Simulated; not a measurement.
**Li3Bi: band gap under strain**

Aim: follow the gap of Li3Bi (database structure) through these states: -1.6 % equal strain in all directions; -4.5 % equal strain in all directions. The table at the end shows which levels were run.

The runs shown are made with an electronic-structure code. PAW datasets, plane waves. Computed at 0 K without zero-point motion; spin polarisation is off.

## (1) The system as given

The unstrained cell was relaxed with r2SCAN; in each strained cell the atoms were relaxed again with r2SCAN. Names of k-points are those of the unstrained zone, where strain can split equivalent points. First state: -1.6 % equal strain in all directions.

The symmetry is Fm-3m (No. 225, cubic); a = 6.591 Å in the conventional setting, 17.90 Å³ an atom. Around Li lie 4 Li at 2.85 Å and 4 Bi at 2.85 Å; around Li lie 8 Li at 2.85 Å; around Bi lie 8 Li at 2.85 Å.

The structure in full:

```cif
data_structure
_symmetry_space_group_name_H-M 'P 1'
_symmetry_Int_Tables_number 1
_cell_length_a 4.6609
_cell_length_b 4.6609
_cell_length_c 4.6609
_cell_angle_alpha 60.000
_cell_angle_beta 60.000
_cell_angle_gamma 60.000
_cell_volume 71.60
loop_
_atom_site_label
_atom_site_type_symbol
_atom_site_fract_x
_atom_site_fract_y
_atom_site_fract_z
_atom_site_occupancy
Li1 Li 0.75000 0.75000 0.75000 1
Li2 Li 0.50000 0.50000 0.50000 1
Li3 Li 0.25000 0.25000 0.25000 1
Bi1 Bi 0.00000 0.00000 0.00000 1
```

From earlier runs on the unstrained cell: PBE 0.37 eV, r2SCAN 0.76 eV, HSE06 0.81 eV; a = 6.701 Å.

## (2) -1.6 % equal strain in all directions: PBE

input.yaml

```yaml
crystal:
  lattice:
    - [0.0, 3.2957411231, 3.2957411231]
    - [3.2957411231, 0.0, 3.2957411231]
    - [3.2957411231, 3.2957411231, 0.0]
  atoms:
    - { symbol: Li, position: [0.75, 0.75, 0.75] }
    - { symbol: Li, position: [0.5, 0.5, 0.5] }
    - { symbol: Li, position: [0.25, 0.25, 0.25] }
    - { symbol: Bi, position: [0.0, 0.0, 0.0] }
kpoints:
  mp_grid: { grid: [6, 6, 6] }
  band_path:
    path:
      - [0.0, 0.0, 0.0]
      - [0.5, 0.0, 0.5]
      - [0.625, 0.25, 0.625]
      - [0.375, 0.375, 0.75]
      - [0.5, 0.5, 0.5]
      - [0.5, 0.25, 0.75]
      - [-0.078125, 0.0, 0.078125]
      - [0.0, 0.5, 0.5]
    npoints: 1
hamiltonian:
  xc: pbe
scf:
  occupations: { method: fermi_dirac, width: 0.02 }
  n_extra_bands: 5
output:
  forces: true
  stress: true
  eigenvalues: true
```

Launch:

```sh
$ dft run input.yaml --threads 4 --pin off --max-ram 4608MiB --backend cpu --events-out ev --progress --plain --runs-dir out
```

The program printed, cut to the lines that bear on the results:

```text
Warning: RAYON_NUM_THREADS=4 ignored (pool sized by the plan → 4); use --threads N
scf.n_extra_bands = 5 over 12 filled bands (N_el = 24.0): the run solves 17 bands
[...]
Pseudopotentials: kind: paw
Pseudopotential: Li, paw, valence charge 3, recommended cutoff 420 eV (normal), Li.paw
Pseudopotential: Bi, paw, valence charge 15, recommended cutoff 420 eV (normal), Bi.paw
Functional definition: PBE
[...]
Crystal: 4 atoms, lattice volume = 71.596 Å³
Basis set: ecut = 420 eV, 1411 PW (Γ), exchange–correlation on 64×64×64 points (8 copies of the dense FFT grid, shifted against one another)
Bands: 17, of which v1, the nominal top of the filled ones, is band 12 counted from 1 (11 counted from 0)
Symmetry: 48 space group operations
Space group: Fm-3m (ITA 225), of the structure as read, at distance tolerance 4.2e-5 Å
k-points: 16 of 216
[...]
SCF iter   1: F=—  HF=-13012.764502 eV  |F-HF|=—  |Δ(HF+E_count)|=         —  Δρ=1.92e-3  dr2=5.54e-3  ethr=1.77e-3  ⟨swp⟩=6.0  Hψ=1248  notcnv=0
[...]
SCF iter   6: F=-13012.761125 eV  HF=-13012.761125 eV  |F-HF|=4.82e-8  |Δ(HF+E_count)|=   1.45e-6  Δρ=6.47e-6  dr2=5.59e-8  ethr=4.17e-10  ⟨swp⟩=8.0  Hψ=1397  notcnv=0
[...]
NSCF: frozen V_eff on 8 k-points
SCF converged after 6 iterations
Free energy (F): -13012.761125 eV
[...]
E sigma→0 (E₀):  -13012.761124 eV
Entropy (-TS):   -0.000001 eV (-0.000 meV/atom)
Fermi energy:    6.735993 eV
[...]
--- Forces (eV/Å), atoms counted from 1 ---
  atom   1  Li     0.00000000     0.00000000     0.00000000
  atom   2  Li     0.00000000    -0.00000000    -0.00000000
  atom   3  Li    -0.00000000     0.00000000    -0.00000000
  atom   4  Bi    -0.00000000     0.00000000     0.00000000
[...]
--- Stress (GPa, compression-positive) ---
        1.877315      -0.000000      -0.000000
        0.000000       1.877315      -0.000000
        0.000000      -0.000000       1.877315
  P = ⅓ Tr σ = 1.8773 GPa (18.773 kbar)
--- Band table (eV; the first three rows and the last of 16) ---
  k-point 0: bands = ["-40.5630", "-39.8065", "-39.7984", "-15.4052", "-15.4052", "-15.4052", "-15.3804", "-15.3804", "-4.3306", "6.5347", "6.5347", "6.5347", "7.7695", "9.4683", "9.4683", "9.4683", "11.1271"]
[...]
```

Run time: 1.1 s. Hardware: 4 threads of Arm Neoverse N1, shared host; peak memory 0.33 GiB.

The PBE gap is 0.39 eV and indirect ((-0.08, 0.00, 0.08) to X), with 1.23 eV as the least direct one.

Band energies at the special points (eV, zero at the top of v, the last band that the electrons fill by count):

| point | v−1 | v | c | c+1 |
| --- | --- | --- | --- | --- |
| Γ | -0.01 | -0.01 | 1.22 | 2.92 |
| X | -2.33 | -2.33 | 0.39 | 2.95 |
| U | -3.13 | -1.93 | 1.20 | 4.19 |
| K | -3.13 | -1.93 | 1.20 | 4.19 |
| L | -0.72 | -0.72 | 1.73 | 2.11 |
| W | -3.04 | -2.67 | 2.38 | 3.39 |

## (3) -1.6 % equal strain in all directions: r2SCAN

input.yaml, as its differences from that of step 2:

```diff
@@ -24,5 +24,5 @@
 hamiltonian:
-  xc: pbe
+  xc: r2scan
 scf:
-  occupations: { method: fermi_dirac, width: 0.02 }
+  occupations: { method: fixed }
   n_extra_bands: 5
@@ -32 +32,5 @@
   eigenvalues: true
+  write_density: true
+  write_potential: true
+  elf: true
+  volumetric_format: npy
```

Launch:

```sh
$ dft run input.yaml --threads 4 --pin off --max-ram 4608MiB --backend cpu --events-out ev --progress --plain --runs-dir out
```

The program printed, cut to the lines that bear on the results:

```text
Warning: RAYON_NUM_THREADS=4 ignored (pool sized by the plan → 4); use --threads N
scf.n_extra_bands = 5 over 12 filled bands (N_el = 24.0): the run solves 17 bands
[...]
[... 1 set-up line as earlier in the session ...]
Pseudopotential: Li, paw, valence charge 3, recommended cutoff 500 eV (meta_gga), Li.paw
Pseudopotential: Bi, paw, valence charge 15, recommended cutoff 500 eV (meta_gga), Bi.paw
Functional definition: r2SCAN
[...]
Crystal: 4 atoms, lattice volume = 71.596 Å³
Basis set: ecut = 500 eV, 1837 PW (Γ), exchange–correlation on 144×144×144 points (64 copies of the dense FFT grid, shifted against one another)
Bands: 17, of which v1, the nominal top of the filled ones, is band 12 counted from 1 (11 counted from 0)
[... 2 set-up lines as earlier in the session ...]
k-points: 16 of 216
[...]
NSCF: frozen V_eff on 8 k-points
SCF converged after 6 iterations
Free energy (F): -13028.932551 eV
[...]
E sigma→0 (E₀):  -13028.932551 eV
Fermi energy:    6.408239 eV
[...]
--- Forces (eV/Å), atoms counted from 1 ---
  atom   1  Li     0.00000000     0.00000000    -0.00000000
  atom   2  Li     0.00000000    -0.00000000     0.00000000
  atom   3  Li    -0.00000000     0.00000000    -0.00000000
  atom   4  Bi    -0.00000000     0.00000000     0.00000000
[...]
--- Stress (GPa, compression-positive) ---
        1.618687       0.000000       0.000000
        0.000000       1.618687      -0.000000
        0.000000      -0.000000       1.618687
  P = ⅓ Tr σ = 1.6187 GPa (16.187 kbar)
--- Band table (eV; the first three rows and the last of 16) ---
  k-point 0: bands = ["-42.3303", "-41.4436", "-41.4352", "-16.0860", "-16.0860", "-16.0860", "-16.0589", "-16.0589", "-4.8614", "6.4082", "6.4082", "6.4082", "8.2463", "9.8052", "9.8052", "9.8052", "11.7689"]
[...]
```

It took 2.8 s on 4 threads of Arm Neoverse N1, shared host; peak memory 0.54 GiB.

The r2SCAN gap is 0.78 eV and indirect ((-0.08, 0.00, 0.08) to X), with 1.84 eV as the least direct one.

Stress along x, y, z: 1.62, 1.62, 1.62 GPa (compression positive).

## (4) -1.6 % equal strain in all directions: HSE06

input.yaml, as its differences from that of step 3:

```diff
@@ -11,3 +11,3 @@
 kpoints:
-  mp_grid: { grid: [6, 6, 6] }
+  mp_grid: { grid: [4, 4, 4] }
   band_path:
@@ -24,3 +24,3 @@
 hamiltonian:
-  xc: r2scan
+  xc: hse06
 scf:
```

Launch:

```sh
$ dft run input.yaml --threads 4 --pin off --max-ram 4608MiB --backend cpu --events-out ev --progress --plain --runs-dir out
```

The program printed, cut to the lines that bear on the results:

```text
Warning: output.stress: scf.convergence.dr2_threshold = 1e-7 eV (the SCF's general default) is looser than the 4e-10 eV advised for a printed stress (1e-10 eV for each atom of the cell: 4). What an SCF threshold leaves in a stress goes as its square root, and in the free energy as the [...]
Warning: output.stress: scf.exx.energy_threshold = 1e-6 eV is looser than the 4e-8 eV advised for a stress under a hybrid functional (1e-8 eV for each atom of the cell: 4). Every SCF of the exchange loop can meet its threshold on dr2 while the loop round them stops early: no threshold on [...]
Warning: RAYON_NUM_THREADS=4 ignored (pool sized by the plan → 4); use --threads N
scf.n_extra_bands = 5 over 12 filled bands (N_el = 24.0): the run solves 17 bands
[...]
[... 3 set-up lines as earlier in the session ...]
Functional definition: HSE06
[...]
davidson cushion auto → on  (no smearing: the cushion is to keep the highest requested band from converging to the state above it; pin scf.eigensolver.cushion to override)
[...]
hybrid outer 2: dexx = +8.579e-8 eV, tail = 8.64e-9 eV, Δε = 2.85e-3 eV (about 1.15e-4 eV left of the loop's levels)
NSCF: frozen V_eff on 8 k-points
hybrid SCF converged: 2 outer / 10 inner (+4 warm-up), last move |dexx| = 8.58e-8 eV, tail = 8.64e-9 eV
Stability not checked: this state was not tested for a lower state beside it, because the functional holds exact exchange (a hybrid, or Hartree-Fock), whose exchange loop this test does not read (fock_operator; see scf.lower_state_search)
Free energy (F): -13016.958401 eV
Frozen-core exchange: fock
[...]
E sigma→0 (E₀):  -13016.958401 eV
Fermi energy:    6.223437 eV
[...]
--- Forces (eV/Å), atoms counted from 1 ---
  atom   1  Li     0.00000000    -0.00000000    -0.00000000
  atom   2  Li     0.00000000     0.00000000     0.00000000
  atom   3  Li     0.00000000     0.00000000     0.00000000
  atom   4  Bi    -0.00000000     0.00000000     0.00000000
[...]
--- Stress (GPa, compression-positive) ---
        1.171257       0.000000      -0.000000
       -0.000000       1.171257      -0.000000
        0.000000      -0.000000       1.171257
  P = ⅓ Tr σ = 1.1713 GPa (11.713 kbar)
--- Band table (eV; the first three rows and the last of 8) ---
  k-point 0: bands = ["-44.4043", "-43.5272", "-43.5172", "-17.4774", "-17.4774", "-17.4774", "-17.4540", "-17.4540", "-5.6259", "6.2234", "6.2234", "6.2234", "8.0927", "9.7501", "9.7501", "9.7501", "11.6363"]
[...]
```

Wall time 37 s (4 threads of Arm Neoverse N1, shared host); peak memory 0.82 GiB.

The HSE06 gap is 0.84 eV and indirect ((-0.08, 0.00, 0.08) to X), with 1.87 eV as the least direct one.

## (5) -4.5 % equal strain in all directions: PBE

It is cubic, Fm-3m (No. 225); a = 6.398 Å in the conventional setting, 16.37 Å³ an atom. Near Li stand 4 Li at 2.77 Å and 4 Bi at 2.77 Å; near Li stand 8 Li at 2.77 Å; near Bi stand 8 Li at 2.77 Å.

input.yaml

```yaml
crystal:
  lattice:
    - [0.0, 3.1989061104, 3.1989061104]
    - [3.1989061104, 0.0, 3.1989061104]
    - [3.1989061104, 3.1989061104, 0.0]
  atoms:
    - { symbol: Li, position: [0.75, 0.75, 0.75] }
    - { symbol: Li, position: [0.5, 0.5, 0.5] }
    - { symbol: Li, position: [0.25, 0.25, 0.25] }
    - { symbol: Bi, position: [0.0, 0.0, 0.0] }
kpoints:
  mp_grid: { grid: [6, 6, 6] }
  band_path:
    path:
      - [0.0, 0.0, 0.0]
      - [0.5, 0.0, 0.5]
      - [0.625, 0.25, 0.625]
      - [0.375, 0.375, 0.75]
      - [0.5, 0.5, 0.5]
      - [0.5, 0.25, 0.75]
      - [-0.080729, 0.0, 0.080729]
      - [0.0, 0.5, 0.5]
    npoints: 1
hamiltonian:
  xc: pbe
scf:
  occupations: { method: fermi_dirac, width: 0.02 }
  n_extra_bands: 5
output:
  forces: true
  stress: true
  eigenvalues: true
```

Launch:

```sh
$ dft run input.yaml --threads 4 --pin off --max-ram 4608MiB --backend cpu --events-out ev --progress --plain --runs-dir out
```

The program printed, cut to the lines that bear on the results:

```text
Warning: RAYON_NUM_THREADS=4 ignored (pool sized by the plan → 4); use --threads N
scf.n_extra_bands = 5 over 12 filled bands (N_el = 24.0): the run solves 17 bands
[...]
[... 4 set-up lines as earlier in the session ...]
[...]
Crystal: 4 atoms, lattice volume = 65.469 Å³
Basis set: ecut = 420 eV, 1243 PW (Γ), exchange–correlation on 64×64×64 points (8 copies of the dense FFT grid, shifted against one another)
Bands: 17, of which v1, the nominal top of the filled ones, is band 12 counted from 1 (11 counted from 0)
[... 1 set-up line as earlier in the session ...]
Space group: Fm-3m (ITA 225), of the structure as read, at distance tolerance 4.0e-5 Å
k-points: 16 of 216
[...]
NSCF: frozen V_eff on 8 k-points
SCF converged after 6 iterations
Free energy (F): -13012.622756 eV
[...]
E sigma→0 (E₀):  -13012.622756 eV
Entropy (-TS):   -0.000000 eV (-0.000 meV/atom)
Fermi energy:    7.677036 eV
[...]
--- Forces (eV/Å), atoms counted from 1 ---
  atom   1  Li    -0.00000000    -0.00000000     0.00000000
  atom   2  Li     0.00000000     0.00000000    -0.00000000
  atom   3  Li    -0.00000000     0.00000000     0.00000000
  atom   4  Bi    -0.00000000    -0.00000000    -0.00000000
[...]
--- Stress (GPa, compression-positive) ---
        5.611977      -0.000000       0.000000
        0.000000       5.611977       0.000000
        0.000000       0.000000       5.611977
  P = ⅓ Tr σ = 5.6120 GPa (56.120 kbar)
--- Band table (eV; the first three rows and the last of 16) ---
  k-point 0: bands = ["-39.5759", "-38.8482", "-38.8364", "-14.6045", "-14.6045", "-14.6045", "-14.5733", "-14.5733", "-3.7440", "7.4543", "7.4543", "7.4543", "9.1929", "10.3989", "10.3989", "10.3989", "12.1479"]
[...]
```

It took 0.97 s on 4 threads of Arm Neoverse N1, shared host; peak memory 0.33 GiB.

PBE gives an indirect gap of 0.43 eV, from (-0.08, 0.00, 0.08) to X; the least direct gap is 1.74 eV.

Levels at the named points, in eV from the top of band v (v: the last filled band by count, c: the next):

```
point    v−1      v     c   c+1
    Γ  -0.02  -0.02  1.72  2.92
    X  -2.59  -2.59  0.43  3.11
    U  -3.42  -2.16  1.27  4.36
    K  -3.42  -2.16  1.27  4.36
    L  -0.81  -0.81  1.99  2.06
    W  -3.32  -2.93  2.48  3.65
```

## (6) -4.5 % equal strain in all directions: r2SCAN

input.yaml, as its differences from that of step 5:

```diff
@@ -24,5 +24,5 @@
 hamiltonian:
-  xc: pbe
+  xc: r2scan
 scf:
-  occupations: { method: fermi_dirac, width: 0.02 }
+  occupations: { method: fixed }
   n_extra_bands: 5
```

Launch:

```sh
$ dft run input.yaml --threads 4 --pin off --max-ram 4608MiB --backend cpu --events-out ev --progress --plain --runs-dir out
```

The program printed, cut to the lines that bear on the results:

```text
Warning: RAYON_NUM_THREADS=4 ignored (pool sized by the plan → 4); use --threads N
scf.n_extra_bands = 5 over 12 filled bands (N_el = 24.0): the run solves 17 bands
[...]
[... 4 set-up lines as earlier in the session ...]
[...]
Crystal: 4 atoms, lattice volume = 65.469 Å³
Basis set: ecut = 500 eV, 1687 PW (Γ), exchange–correlation on 144×144×144 points (64 copies of the dense FFT grid, shifted against one another)
Bands: 17, of which v1, the nominal top of the filled ones, is band 12 counted from 1 (11 counted from 0)
[... 2 set-up lines as earlier in the session ...]
k-points: 16 of 216
[...]
NSCF: frozen V_eff on 8 k-points
SCF converged after 6 iterations
Free energy (F): -13028.803261 eV
[...]
E sigma→0 (E₀):  -13028.803261 eV
Fermi energy:    7.326362 eV
[...]
--- Forces (eV/Å), atoms counted from 1 ---
  atom   1  Li     0.00000000     0.00000000     0.00000000
  atom   2  Li     0.00000000     0.00000000     0.00000000
  atom   3  Li     0.00000000     0.00000000    -0.00000000
  atom   4  Bi    -0.00000000    -0.00000000    -0.00000000
[...]
--- Stress (GPa, compression-positive) ---
        5.400773       0.000000       0.000000
        0.000000       5.400773       0.000000
       -0.000000       0.000000       5.400773
  P = ⅓ Tr σ = 5.4008 GPa (54.008 kbar)
--- Band table (eV; the first three rows and the last of 16) ---
  k-point 0: bands = ["-41.3394", "-40.4827", "-40.4704", "-15.2973", "-15.2973", "-15.2973", "-15.2634", "-15.2634", "-4.3018", "7.3264", "7.3264", "7.3264", "9.7103", "10.7324", "10.7324", "10.7324", "12.7917"]
[...]
```

Run time: 2.5 s. Hardware: 4 threads of Arm Neoverse N1, shared host; peak memory 0.53 GiB.

The r2SCAN gap is 0.82 eV and indirect ((-0.08, 0.00, 0.08) to X), with 2.38 eV as the least direct one.

Stress along x, y, z: 5.40, 5.40, 5.40 GPa (compression positive).

## (7) -4.5 % equal strain in all directions: HSE06

input.yaml, as its differences from that of step 6:

```diff
@@ -11,3 +11,3 @@
 kpoints:
-  mp_grid: { grid: [6, 6, 6] }
+  mp_grid: { grid: [4, 4, 4] }
   band_path:
@@ -24,3 +24,3 @@
 hamiltonian:
-  xc: r2scan
+  xc: hse06
 scf:
```

Launch:

```sh
$ dft run input.yaml --threads 4 --pin off --max-ram 4608MiB --backend cpu --events-out ev --progress --plain --runs-dir out
```

The program printed, cut to the lines that bear on the results:

```text
Warning: output.stress: scf.convergence.dr2_threshold = 1e-7 eV (the SCF's general default) is looser than the 4e-10 eV advised for a printed stress (1e-10 eV for each atom of the cell: 4). What an SCF threshold leaves in a stress goes as its square root, and in the free energy as the [...]
Warning: output.stress: scf.exx.energy_threshold = 1e-6 eV is looser than the 4e-8 eV advised for a stress under a hybrid functional (1e-8 eV for each atom of the cell: 4). Every SCF of the exchange loop can meet its threshold on dr2 while the loop round them stops early: no threshold on [...]
Warning: RAYON_NUM_THREADS=4 ignored (pool sized by the plan → 4); use --threads N
scf.n_extra_bands = 5 over 12 filled bands (N_el = 24.0): the run solves 17 bands
[...]
[... 4 set-up lines as earlier in the session ...]
[...]
davidson cushion auto → on  (no smearing: the cushion is to keep the highest requested band from converging to the state above it; pin scf.eigensolver.cushion to override)
[...]
hybrid outer 2: dexx = +8.008e-8 eV, tail = 7.83e-9 eV, Δε = 2.56e-3 eV (about 9.73e-5 eV left of the loop's levels)
NSCF: frozen V_eff on 8 k-points
hybrid SCF converged: 2 outer / 10 inner (+3 warm-up), last move |dexx| = 8.01e-8 eV, tail = 7.83e-9 eV
Stability not checked: this state was not tested for a lower state beside it, because the functional holds exact exchange (a hybrid, or Hartree-Fock), whose exchange loop this test does not read (fock_operator; see scf.lower_state_search)
Free energy (F): -13016.847799 eV
Frozen-core exchange: fock
[...]
E sigma→0 (E₀):  -13016.847799 eV
Fermi energy:    7.132995 eV
[...]
--- Forces (eV/Å), atoms counted from 1 ---
  atom   1  Li     0.00000000     0.00000000     0.00000000
  atom   2  Li     0.00000000    -0.00000000    -0.00000000
  atom   3  Li     0.00000000     0.00000000     0.00000000
  atom   4  Bi    -0.00000000     0.00000000     0.00000000
[...]
--- Stress (GPa, compression-positive) ---
        4.856642       0.000000       0.000000
        0.000000       4.856642      -0.000000
        0.000000      -0.000000       4.856642
  P = ⅓ Tr σ = 4.8566 GPa (48.566 kbar)
--- Band table (eV; the first three rows and the last of 8) ---
  k-point 0: bands = ["-43.4115", "-42.5681", "-42.5540", "-16.6868", "-16.6868", "-16.6868", "-16.6571", "-16.6571", "-5.0876", "7.1330", "7.1330", "7.1330", "9.5719", "10.6835", "10.6835", "10.6835", "12.6770"]
[...]
```

Wall time 31 s (4 threads of Arm Neoverse N1, shared host); peak memory 0.76 GiB.

HSE06 gives an indirect gap of 0.89 eV, from (-0.08, 0.00, 0.08) to X; the least direct gap is 2.44 eV.

## (8) Gaps side by side

Least gap in eV (negative: overlap), with the change from the unstrained cell in brackets:

| state | volume change (%) | PBE | r2SCAN | HSE06 |
| --- | --- | --- | --- | --- |
| -1.6 % equal strain in all directions | -4.8 | 0.39 (+0.02) | 0.78 (+0.02) | 0.84 (+0.03) |
| -4.5 % equal strain in all directions | -13.0 | 0.43 (+0.06) | 0.82 (+0.06) | 0.89 (+0.08) |

The largest move of the HSE06 gap in the table is +0.089 eV, under -4.5 % equal strain in all directions. Spin-orbit coupling is left out of the table, though the cell holds Bi (Z = 83); in an element this heavy it can shift bands and gaps by tenths of an eV.
